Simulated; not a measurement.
**GaN: stress in a strained cell**

GaN is deformed so: zz strain of +3 %. What stress and forces result, by LAPW, PAW and all-electron datasets made for the crystal?

Method: DFT PBEsol, scalar-relativistic.

### Step 1. The starting structure

It takes space group Fm-3m (No. 225, cubic). Conventional cell: a = 3.985 Å, b = 3.985 Å, c = 3.985 Å, α = 90.00°, β = 90.00°, γ = 90.00°. Ga (site symmetry m-3m) is surrounded by 6 N at 1.99 Å. N (site symmetry m-3m) is surrounded by 6 Ga at 1.99 Å.

Coordinates:

```cif
data_structure
_symmetry_space_group_name_H-M 'P 1'
_symmetry_Int_Tables_number 1
_cell_length_a 2.8178
_cell_length_b 2.8178
_cell_length_c 2.8178
_cell_angle_alpha 60.000
_cell_angle_beta 60.000
_cell_angle_gamma 60.000
_cell_volume 15.82
loop_
_atom_site_label
_atom_site_type_symbol
_atom_site_fract_x
_atom_site_fract_y
_atom_site_fract_z
_atom_site_occupancy
Ga1 Ga 0.50000 0.50000 0.50000 1
N1 N 0.00000 0.00000 0.00000 1
```

Atoms are numbered in the order of the input: Ga1, N2.

### Step 2. After the deformation

Space group Fm-3m before, I4/mmm after.

### Step 3. Full-potential LAPW

input.yaml

```yaml
crystal:
  lattice:
    - [0.0, 1.9925, 2.052275]
    - [1.9925, 0.0, 2.052275]
    - [1.9925, 1.9925, 0.0]
  atoms:
    - { symbol: Ga, position: [0.5, 0.5, 0.5] }
    - { symbol: "N", position: [0.0, 0.0, 0.0] }
kpoints:
  mp_grid: { grid: [13, 13, 13] }
  band_path:
    path:
      - [0.0, 0.0, 0.0]
      - [0.0, 0.5, 0.5]
      - [0.25, 0.75, 0.5]
      - [0.0, 0.5, 0.0]
      - [0.0, 0.0, 0.0]
      - [0.5, 0.5, 0.0]
      - [0.3678244886, 0.6321755114, 0.0]
      - [-0.3678244886, 0.3678244886, 0.0]
      - [0.0, 0.0, 0.0]
    npoints: 5
scf:
  occupations: { method: fermi_dirac, width: 0.02 }
hamiltonian:
  xc: pbesol
  pseudopotentials: { kind: all_electron, lapw: { basis_error: 0.001 } }
output:
  forces: true
  stress: true
  eigenvalues: true
```

Started as:

```sh
$ dft run input.yaml --threads 1 --pin off --max-ram 3072MiB --backend cpu --events-out ev --progress --plain --runs-dir out
```

The program printed, shortened:

```text
LAPW: plane waves up to 10.286 Å⁻¹, error target 1.0e-3 eV per atom; small_component_spin mean_spin; N in spheres of 0.877 Å, 7 of its electrons in bands, Dirac shells []; Ga in spheres of 1.115 Å, 21 of its electrons in bands, Dirac shells []
[...]
Pseudopotentials: kind: all_electron
Pseudopotential: Ga, LAPW, valence charge 21, Koelling and Harmon's equation, gaussian nucleus
Pseudopotential: N, LAPW, valence charge 7, Koelling and Harmon's equation, gaussian nucleus
Functional definition: PBEsol
[...]
Crystal: 2 atoms, lattice volume = 16.295 Å³
Basis set: ecut = 403.09229183773533 eV, 315 PW (Γ), exchange–correlation at level 2
Bands: 18, of which v1, the nominal top of the filled ones, is band 14 counted from 1 (13 counted from 0)
Symmetry: 16 space group operations
Space group: I4/mmm (ITA 139), of the structure as read, at distance tolerance 2.5e-5 Å
k-points: 196 of 2197
[...]
SCF iter   1: F=—  HF=-54346.564119 eV  |F-HF|=—  |Δ(HF+E_count)|=         —  Δρ=1.54e-1  dr2=4.03e0  ethr=1.44e-2  ⟨swp⟩=2.0  Hψ=22834  notcnv=0
[...]
the basis was enlarged: its passes take 105.9 KiB over the memory plan, 1 of 1 planned eigensolver slots
[...]
SCF iter   7: F=-54344.646464 eV  HF=-54344.646464 eV  |F-HF|=2.33e-9  |Δ(HF+E_count)|=   9.41e-7  Δρ=1.04e-5  dr2=8.76e-9  ethr=3.88e-9  ⟨swp⟩=2.0  Hψ=9801  notcnv=0
[...]
NSCF: frozen V_eff on 41 k-points
SCF converged after 7 iterations
Free energy (F): -54344.646464 eV
[...]
E sigma→0 (E₀):  -54344.646464 eV
Fermi energy:    19.125629 eV
[...]
--- Forces (eV/Å), atoms counted from 1 ---
  atom   1  Ga     0.00000000     0.00000000     0.00000000
  atom   2  N     -0.00000000     0.00000000    -0.00000000
[...]
--- Stress (GPa, compression-positive) ---
       50.357889       0.000000       0.000000
        0.000000      50.357889       0.000000
        0.000000       0.000000      37.642521
  P = ⅓ Tr σ = 46.1194 GPa (461.194 kbar)
--- Band table (eV; the first three rows and the last of 196) ---
  k-point 0: bands = ["-355.1010", "-124.0166", "-74.9573", "-74.9285", "-74.9285", "-0.5827", "4.2155", "4.2516", "4.2516", "4.3583", "4.4030", "17.5277", "17.5277", "17.7921", "22.3850", "33.5178", "33.7565", "33.7565"]
[...]
```

Wall time 14 s (1 thread of Intel Xeon 6975P-C (Granite Rapids), shared host); peak memory 0.58 GiB.

Read from it: pressure 46.12 GPa; gap 1.32 eV.

### Step 4. Frozen-core PAW

input.yaml

```yaml
crystal:
  lattice:
    - [0.0, 1.9925, 2.052275]
    - [1.9925, 0.0, 2.052275]
    - [1.9925, 1.9925, 0.0]
  atoms:
    - { symbol: Ga, position: [0.5, 0.5, 0.5] }
    - { symbol: "N", position: [0.0, 0.0, 0.0] }
kpoints:
  mp_grid: { grid: [13, 13, 13] }
scf:
  occupations: { method: fermi_dirac, width: 0.02 }
hamiltonian:
  xc: pbesol
  pseudopotentials: { kind: paw }
output:
  forces: true
  stress: true
  eigenvalues: true
  efg: { contact_densities: true }
```

Started as:

```sh
$ dft run input.yaml --threads 1 --pin off --max-ram 3072MiB --backend cpu --events-out ev --progress --plain --runs-dir out
```

The program printed, shortened:

```text
[...]
Pseudopotentials: kind: paw
Pseudopotential: Ga, paw, valence charge 13, recommended cutoff 420 eV (normal)
Pseudopotential: N, paw, valence charge 5, recommended cutoff 420 eV (normal)
Functional definition: PBEsol
[...]
Crystal: 2 atoms, lattice volume = 16.295 Å³
Basis set: ecut = 420 eV, 331 PW (Γ), exchange–correlation on 40×40×40 points (8 copies of the dense FFT grid, shifted against one another)
Bands: 13, of which v1, the nominal top of the filled ones, is band 9 counted from 1 (8 counted from 0)
Symmetry: 16 space group operations
Space group: I4/mmm (ITA 139), of the structure as read, at distance tolerance 2.5e-5 Å
k-points: 196 of 2197
[...]
SCF iter   1: F=—  HF=-4121.679847 eV  |F-HF|=—  |Δ(HF+E_count)|=         —  Δρ=1.59e-2  dr2=3.47e-2  ethr=1.77e-3  ⟨swp⟩=4.6  Hψ=13043  notcnv=0
[...]
Fermi energy:    16.651504 eV
[...]
--- Forces (eV/Å), atoms counted from 1 ---
  atom   1  Ga     0.00000000     0.00000000     0.00000000
  atom   2  N     -0.00000000     0.00000000    -0.00000000
[...]
--- Stress (GPa, compression-positive) ---
       50.235578       0.000000       0.000000
        0.000000      50.235578       0.000000
        0.000000       0.000000      37.498406
  P = ⅓ Tr σ = 45.9899 GPa (459.899 kbar)
--- PAW observables at the nuclei: V_zz in 10²¹ V/m², potentials from the cell's mean, atoms counted from 1 ---
  atom   1  Ga V_zz =    +2.955833   η = 0.0000   by run symmetry: allowed
            electrostatic potential = -4140.930474 V   contact ρ = 187020.186390 e/Å³
  atom   2  N  V_zz =    -0.097337   η = 0.0000   by run symmetry: allowed
            electrostatic potential = -524.851738 V   contact ρ = 1403.928014 e/Å³
--- Band table (eV; the first three rows and the last of 196) ---
  k-point 0: bands = ["-3.0579", "1.7566", "1.7913", "1.7913", "1.8980", "1.9448", "15.0490", "15.0490", "15.3131", "19.8873", "31.0542", "31.2913", "31.2913"]
[...]
```

It took 2.2 s on 1 thread of Intel Xeon 6975P-C (Granite Rapids), shared host; peak memory 0.43 GiB.

In short: pressure 45.99 GPa; gap on the k mesh 1.43 eV (an odd mesh misses the zone boundary); Vzz Ga1 2.96 (η = 0.00), N2 -0.10 (η = 0.00) (10²¹ V/m²).

### Step 5. Datasets made for this crystal

input.yaml: that of step 4 with these lines changed.

```diff
@@ -14,3 +14,3 @@
   xc: pbesol
-  pseudopotentials: { kind: paw }
+  pseudopotentials: { kind: all_electron, datasets: crystal }
 output:
```

Started as:

```sh
$ dft run input.yaml --threads 1 --pin off --max-ram 3072MiB --backend cpu --events-out ev --progress --plain --runs-dir out
```

The program printed, shortened:

```text
[...]
Pseudopotentials: kind: all_electron
Pseudopotential: Ga, paw, valence charge 21, recommended cutoff 460 eV (normal), Koelling and Harmon's equation, gaussian nucleus
Pseudopotential: N, paw, valence charge 5, recommended cutoff 460 eV (normal), Koelling and Harmon's equation, gaussian nucleus
Functional definition: PBEsol
[...]
Crystal: 2 atoms, lattice volume = 16.295 Å³
Basis set: ecut = 460 eV, 347 PW (Γ), exchange–correlation on 48×48×40 points (8 copies of the dense FFT grid, shifted against one another)
Bands: 13, of which v1, the nominal top of the filled ones, is band 9 counted from 1 (8 counted from 0)
Symmetry: 16 space group operations
Space group: I4/mmm (ITA 139), of the structure as read, at distance tolerance 2.5e-5 Å
k-points: 196 of 2197
[...]
  atom   1  Ga     0.00000000     0.00000000     0.00000000
  atom   2  N     -0.00000000     0.00000000     0.00000000
[...]
--- Stress (GPa, compression-positive) ---
       50.354085       0.000000       0.000000
        0.000000      50.354085       0.000000
        0.000000       0.000000      37.641364
  P = ⅓ Tr σ = 46.1165 GPa (461.165 kbar)
  It holds what live shells' own plane waves past their cutoff add
--- PAW observables at the nuclei: V_zz in 10²¹ V/m², potentials from the cell's mean, atoms counted from 1 ---
  atom   1  Ga V_zz =    +2.937403   η = 0.0000   by run symmetry: allowed
            electrostatic potential = -4139.045418 V   contact ρ = 187088.090681 e/Å³
  atom   2  N  V_zz =    -0.083491   η = 0.0000   by run symmetry: allowed
            electrostatic potential = -524.046740 V   contact ρ = 1404.166398 e/Å³
--- Band table (eV; the first three rows and the last of 196) ---
  k-point 0: bands = ["-0.5827", "4.2152", "4.2518", "4.2518", "4.3586", "4.4026", "17.5277", "17.5277", "17.7921", "22.3851", "33.5178"]
[...]
```

Run time: 11 s. Hardware: 1 thread of Intel Xeon 6975P-C (Granite Rapids), shared host; peak memory 0.71 GiB.

This run gives: pressure 46.12 GPa; gap on the k mesh 1.43 eV (an odd mesh misses the zone boundary); Vzz Ga1 2.94 (η = 0.00), N2 -0.08 (η = 0.00) (10²¹ V/m²).

### Step 6. Side by side

Stress (GPa, compression positive):

```csv
method,xx,yy,zz,yz,xz,xy
LAPW,50.36,50.36,37.64,0.00,0.00,0.00
PAW,50.24,50.24,37.50,0.00,0.00,0.00
crystal datasets,50.35,50.35,37.64,0.00,0.00,0.00
```

| method | pressure (GPa) | gap on the k mesh (eV) | Vzz Ga1 (10²¹ V/m²) | Vzz N2 (10²¹ V/m²) | SCF cycles, all passes |
| --- | --- | --- | --- | --- | --- |
| LAPW | 46.12 | 1.43 | – | – | 7 |
| PAW | 45.99 | 1.43 | 2.96 | -0.10 | 6 |
| crystal datasets | 46.12 | 1.43 | 2.94 | -0.08 | 8 |

### Step 7. Summary of results

| quantity | value |
| --- | --- |
| pressure | LAPW 46.12, PAW 45.99, crystal datasets 46.12 GPa |
| largest shear or deviatoric stress (LAPW) | 8.48 GPa |

The largest part of the stress beyond the pressure is 8.48 GPa in size, in the zz component; the atoms are carried along and not relaxed. No run of the undeformed cell stands beside it, so the pressure holds what the given cell had before the change. PAW: stress within 0.14 GPa of LAPW. Crystal datasets: stress within 0.01 GPa of LAPW.
